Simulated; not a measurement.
**CH₇NSi₂: a spread of methods and bases**

How do the results and run time of CH₇NSi₂ respond when the settings are drawn wide?

Method: the settings change from run to run; program: unnamed code, Gaussian basis.

**1. The relaxed structure**

An earlier PBE0-D4 in a triple-zeta def2 set relaxation fixed the geometry.

SMILES `CN1[SiH2][SiH2]1`, 11 atoms, charge 0, spin multiplicity 1.

Atoms are counted from 1 here; the program's logs count them from 0.

Bond lengths: C1–N2 1.441 Å, C1–H5 1.094 Å, C1–H6 1.094 Å, C1–H7 1.096 Å, N2–Si3 1.730 Å, N2–Si4 1.730 Å, Si3–Si4 2.227 Å, Si3–H8 1.489 Å, Si3–H9 1.490 Å, Si4–H10 1.489 Å, Si4–H11 1.490 Å. Angles: N2–C1–H5 110.9°, N2–C1–H6 110.9°, N2–C1–H7 111.8°, H5–C1–H6 107.6°, H5–C1–H7 107.8°, H6–C1–H7 107.8°, C1–N2–Si3 139.9°, C1–N2–Si4 139.9°, Si3–N2–Si4 80.1°, N2–Si3–Si4 49.9°, N2–Si3–H8 116.8°, N2–Si3–H9 117.5°, Si4–Si3–H8 125.1°, Si4–Si3–H9 124.4°, H8–Si3–H9 108.8°, N2–Si4–Si3 49.9°, N2–Si4–H10 116.8°, N2–Si4–H11 117.5° and more.

Geometry (Å):

```xyz
11
CH7NSi2
C    -0.61962    1.42190   -0.33703
N    -0.07626    0.12217   -0.03534
Si    0.18891   -0.91867    1.32079
Si    0.73883   -1.18635   -0.82017
H    -1.00185    1.45597   -1.36116
H    -1.44983    1.66218    0.33322
H     0.13274    2.21219   -0.23432
H    -1.02016   -1.49384    1.97256
H     1.12722   -0.44755    2.37762
H    -0.04724   -1.96746   -1.81487
H     2.09266   -0.91764   -1.38071
```

**2. LC-wPBE/pcseg-2**

File in.yaml:

```yaml
crystal:
  periodic: [false, false, false]
  atoms:
    - {symbol: C, position_ang: [-0.619621, 1.421902, -0.337025]}
    - {symbol: N, position_ang: [-0.076265, 0.122166, -0.035342]}
    - {symbol: Si, position_ang: [0.188907, -0.918671, 1.320792]}
    - {symbol: Si, position_ang: [0.738828, -1.186349, -0.820167]}
    - {symbol: H, position_ang: [-1.001845, 1.455972, -1.361161]}
    - {symbol: H, position_ang: [-1.449834, 1.662178, 0.333220]}
    - {symbol: H, position_ang: [0.132740, 2.212192, -0.234316]}
    - {symbol: H, position_ang: [-1.020159, -1.493836, 1.972559]}
    - {symbol: H, position_ang: [1.127225, -0.447554, 2.377622]}
    - {symbol: H, position_ang: [-0.047238, -1.967462, -1.814869]}
    - {symbol: H, position_ang: [2.092663, -0.917639, -1.380711]}
basis:
  gaussian: {orbitals: pcseg-2}
hamiltonian: {xc: {name: LC-wPBE}}
```

The run is started by

```bash
$ dft run in.yaml --threads 2 --pin off --events-out ev --progress --plain --max-ram 4352MiB
```

The log of the run:

```text
Functional definition: LC-wPBE
  name "LC-wPBE"
  cite "Vydrov & Scuseria, J. Chem. Phys. 125, 234109 (2006) doi:10.1063/1.2409292"
  cite "Heyd & Scuseria, J. Chem. Phys. 120, 7274 (2004) doi:10.1063/1.1668634"
  cite "Ernzerhof & Perdew, J. Chem. Phys. 109, 3313 (1998) doi:10.1063/1.476928"
  cite "Perdew, Burke & Ernzerhof, Phys. Rev. Lett. 77, 3865 (1996) doi:10.1103/PhysRevLett.77.3865"
  parent pbe
  parameter omega = 0.4/bohr
  exchange = pbe_x_sr(omega) + exact_x_lr(omega)
  correlation = pbe_c
1192 factors; their error is unknown
400 factors; integrals over basis functions are off by at most 3.2e-5 eV
mean field evaluation 1: about -18385.2062 eV, gradient 5.4e1 eV
mean field evaluation 2: about -18383.4769 eV, gradient 6.1e1 eV
mean field evaluation 4: about -18391.2692 eV, gradient 1.9e0 eV
mean field evaluation 8: about -18391.2834 eV, gradient 9.2e-2 eV
mean field evaluation 16: about -18391.2162 eV, gradient 3.2e-5 eV
mean field -18391.21620920 eV, -675.8647296742 hartree, gradient 3.2e-5 eV, S^2 0.000000; 0 other end points of the search recorded, 0 dependent functions left out
reference -18391.21620922 eV, -675.8647296746 hartree; 24, 24 occupied and 202, 202 virtual orbitals, 1192 factors
Total energy: -18391.21620922 eV, -675.8647296746 hartree
```

Wall time 3.8 s (2 threads of Arm Neoverse V1, shared host).

**3. wB97M-V/cc-pVTZ-DK**

Set apart from the defaults: high accuracy.

Changes to in.yaml since step 2:

```diff
@@ -15,3 +15,5 @@
 basis:
-  gaussian: {orbitals: pcseg-2}
-hamiltonian: {xc: {name: LC-wPBE}}
+  gaussian: {orbitals: cc-pVTZ-DK}
+hamiltonian: {xc: {name: wB97M-V}}
+accuracy: high
+output: {forces: true}
```

Launched as before.

The log of the run, shortened:

```text
Functional definition: wB97M-V
  name "wB97M-V"
  cite "Mardirossian & Head-Gordon, J. Chem. Phys. 144, 214110 (2016) doi:10.1063/1.4952647"
  cite "Becke, J. Chem. Phys. 107, 8554 (1997) doi:10.1063/1.475007"
  cite "Vydrov & Van Voorhis, J. Chem. Phys. 133, 244103 (2010) doi:10.1063/1.3521275"
  # Of w^i u^j: cxij and so on, Table III.
[...]
  gx(w, u) = 1 - cx + cx01*u + cx10*w
  gss(w, u) = css00 + css04*u^4 + css10*w + css20*w^2 + css43*w^4*u^3
  gos(w, u) = cos00 + cos10*w + (cos20 + cos21*u)*w^2 + (cos60 + cos61*u)*w^6
[...]
      + integral(e_c_pw_mod_opposite_spin*gos(b97_w_opposite, b97_u_opposite)) + vv10(b, c)
4054 factors; integrals over basis functions are off by at most 3.9e-9 eV
535 factors; integrals over basis functions are off by at most 2.2e-9 eV
[...]
Atom 1 at    -0.076265     0.122166    -0.035342 Å, force    -0.003931    -0.011308     0.000352 eV/Å
Atom 2 at     0.188907    -0.918671     1.320792 Å, force    -0.008781    -0.105261     0.307781 eV/Å
Atom 3 at     0.738828    -1.186349    -0.820167 Å, force     0.132484    -0.174009    -0.241263 eV/Å
Atom 4 at    -1.001845     1.455972    -1.361161 Å, force     0.029613     0.000456     0.089654 eV/Å
Atom 5 at    -1.449834     1.662178     0.333220 Å, force     0.069664    -0.017867    -0.061399 eV/Å
Atom 6 at     0.132740     2.212192    -0.234316 Å, force    -0.074959    -0.068834    -0.011480 eV/Å
Atom 7 at    -1.020159    -1.493836     1.972559 Å, force     0.102347     0.052549    -0.049543 eV/Å
Atom 8 at     1.127225    -0.447554     2.377622 Å, force    -0.083305    -0.036994    -0.085116 eV/Å
Atom 9 at    -0.047238    -1.967462    -1.814869 Å, force     0.069478     0.068603     0.078624 eV/Å
Atom 10 at     2.092663    -0.917639    -1.380711 Å, force    -0.115795    -0.021191     0.041217 eV/Å
Dipole moment:    -0.063279     0.148672    -0.034862 e Å
```

Wall time 1.8 min (2 threads of Arm Neoverse V1, shared host); peak memory 2 GiB.

Largest force 0.342 eV/Å, dipole 0.79 D.

**4. wB97/aug-cc-pVDZ**

This run has atoms shaken by 0.08 Å, finite nuclei, high accuracy.

File in.yaml:

```yaml
crystal:
  periodic: [false, false, false]
  atoms:
    - {symbol: C, position_ang: [-0.644490, 1.374112, -0.378400]}
    - {symbol: N, position_ang: [-0.166008, 0.152810, -0.097089]}
    - {symbol: Si, position_ang: [0.183552, -0.877079, 1.383577]}
    - {symbol: Si, position_ang: [0.725744, -1.270561, -0.895170]}
    - {symbol: H, position_ang: [-1.029746, 1.559878, -1.444044]}
    - {symbol: H, position_ang: [-1.452849, 1.686078, 0.371513]}
    - {symbol: H, position_ang: [0.143605, 2.091120, -0.110667]}
    - {symbol: H, position_ang: [-0.990414, -1.410137, 2.042013]}
    - {symbol: H, position_ang: [0.994417, -0.457223, 2.392884]}
    - {symbol: H, position_ang: [-0.066006, -1.962186, -1.909975]}
    - {symbol: H, position_ang: [2.154228, -0.927849, -1.435464]}
basis:
  gaussian: {orbitals: aug-cc-pVDZ, nuclear_model: gaussian}
hamiltonian: {xc: {name: wB97}}
accuracy: high
```

Launched as before.

The log of the run, shortened:

```text
Functional definition: wB97
  name "wB97"
  cite "Chai & Head-Gordon, J. Chem. Phys. 128, 084106 (2008) doi:10.1063/1.2834918"
  cite "Becke, J. Chem. Phys. 107, 8554 (1997) doi:10.1063/1.475007"
[...]
  # The coefficients of nought are those of the uniform gas.
[...]
      + integral(e_c_pw_opposite_spin*poly(b97_u_opposite, 1, cos1, cos2, cos3, cos4))
3251 factors; integrals over basis functions are off by at most 3.8e-9 eV
988 factors; integrals over basis functions are off by at most 2.5e-9 eV
[...]
mean field -18393.55635300 eV, -675.9507283723 hartree, gradient 5.6e-8 eV, S^2 0.000000; 0 other end points of the search recorded, 0 dependent functions left out
reference -18393.55634925 eV, -675.9507282347 hartree; 24, 24 occupied and 139, 139 virtual orbitals, 3251 factors
Total energy: -18393.55634925 eV, -675.9507282347 hartree
```

Run time: 37 s. Hardware: 2 threads of Arm Neoverse V1, shared host; peak memory 1.2 GiB.

**5. HSE06/def2-SVPD**

This run has multiplicity 3, density fitting with cc-pVTZ-jkfit, a point charge of 2.00 e beside it, D3(BJ) dispersion.

File in.yaml:

```yaml
crystal:
  periodic: [false, false, false]
  atoms:
    - {symbol: C, position_ang: [-0.619621, 1.421902, -0.337025]}
    - {symbol: N, position_ang: [-0.076265, 0.122166, -0.035342]}
    - {symbol: Si, position_ang: [0.188907, -0.918671, 1.320792]}
    - {symbol: Si, position_ang: [0.738828, -1.186349, -0.820167]}
    - {symbol: H, position_ang: [-1.001845, 1.455972, -1.361161]}
    - {symbol: H, position_ang: [-1.449834, 1.662178, 0.333220]}
    - {symbol: H, position_ang: [0.132740, 2.212192, -0.234316]}
    - {symbol: H, position_ang: [-1.020159, -1.493836, 1.972559]}
    - {symbol: H, position_ang: [1.127225, -0.447554, 2.377622]}
    - {symbol: H, position_ang: [-0.047238, -1.967462, -1.814869]}
    - {symbol: H, position_ang: [2.092663, -0.917639, -1.380711]}
basis:
  gaussian: {orbitals: def2-SVPD, fitting: {mean_field: cc-pVTZ-jkfit}, point_charges: [{charge: 2.00, position_ang: [6.916, -0.748, -0.809]}]}
magnetization: {spin_polarized: true, initial_magnetization: 2}
hamiltonian: {xc: {name: HSE06}, dispersion: d3bj}
output: {forces: true}
```

Same command.

The log of the run:

```text
Functional definition: HSE06
  name "HSE06"
  cite "Heyd, Scuseria & Ernzerhof, J. Chem. Phys. 118, 8207 (2003) doi:10.1063/1.1564060"
  cite "Krukau, Vydrov, Izmaylov & Scuseria, J. Chem. Phys. 125, 224106 (2006) doi:10.1063/1.2404663"
  cite "Heyd & Scuseria, J. Chem. Phys. 120, 7274 (2004) doi:10.1063/1.1668634"
  cite "Ernzerhof & Perdew, J. Chem. Phys. 109, 3313 (1998) doi:10.1063/1.476928"
  cite "Perdew, Burke & Ernzerhof, Phys. Rev. Lett. 77, 3865 (1996) doi:10.1103/PhysRevLett.77.3865"
  parent pbe
  parameter a = 0.25
  parameter omega = 0.11/bohr
  # The whole range is PBE's own exchange, as in plane waves. The composition of these papers is wPBEh.
  exchange = pbe_x - a*pbe_x_sr(omega) + a*exact_x_sr(omega)
  correlation = pbe_c
610 factors; integrals over basis functions are off by at most 1.4e-1 eV
610 factors; integrals over basis functions are off by at most 1.9e-7 eV
mean field evaluation 1: about -18367.7854 eV, gradient 3.8e1 eV
mean field evaluation 2: about -18337.3923 eV, gradient 8.2e1 eV
mean field evaluation 4: about -18374.5505 eV, gradient 5.1e0 eV
mean field evaluation 8: about -18374.6970 eV, gradient 2.3e-1 eV
mean field evaluation 16: about -18374.6987 eV, gradient 1.9e-3 eV
mean field evaluation 32: about -18374.1437 eV, gradient 7.1e0 eV
mean field -18374.69868921 eV, -675.2577220105 hartree, gradient 1.1e-5 eV, S^2 2.005466; 6 other end points of the search recorded, 0 dependent functions left out
the calculation of the forces begins
reference -18374.69875081 eV, -675.2577242741 hartree; 25, 23 occupied and 119, 121 virtual orbitals, 610 factors
Total energy: -18374.87492230 eV, -675.2641984569 hartree
Atom 0 at    -0.619621     1.421902    -0.337025 Å, force    -0.047909     0.400263    -0.096715 eV/Å
Atom 1 at    -0.076265     0.122166    -0.035342 Å, force     0.990481    -2.113791     0.418189 eV/Å
Atom 2 at     0.188907    -0.918671     1.320792 Å, force    -2.085593     1.251443     5.478838 eV/Å
Atom 3 at     0.738828    -1.186349    -0.820167 Å, force     0.890283    -0.395939    -5.508615 eV/Å
Atom 4 at    -1.001845     1.455972    -1.361161 Å, force    -0.023466    -0.100004    -0.153833 eV/Å
Atom 5 at    -1.449834     1.662178     0.333220 Å, force    -0.084787    -0.071445     0.146768 eV/Å
Atom 6 at     0.132740     2.212192    -0.234316 Å, force     0.145028     0.101220     0.042666 eV/Å
Atom 7 at    -1.020159    -1.493836     1.972559 Å, force    -0.248603     0.053881    -0.018406 eV/Å
Atom 8 at     1.127225    -0.447554     2.377622 Å, force     0.256451     0.298588     0.086878 eV/Å
Atom 9 at    -0.047238    -1.967462    -1.814869 Å, force    -0.197438     0.078809    -0.101338 eV/Å
Atom 10 at     2.092663    -0.917639    -1.380711 Å, force     0.572343     0.515460    -0.261875 eV/Å
Dipole moment:    -0.667133     0.303817     0.193114 e Å
```

Wall time 14 s (2 threads of Arm Neoverse V1, shared host); peak memory 0.47 GiB.

Largest force 5.994 eV/Å, dipole 3.64 D, ⟨S²⟩ 2.005.

(Continued in part 2 of 2.)
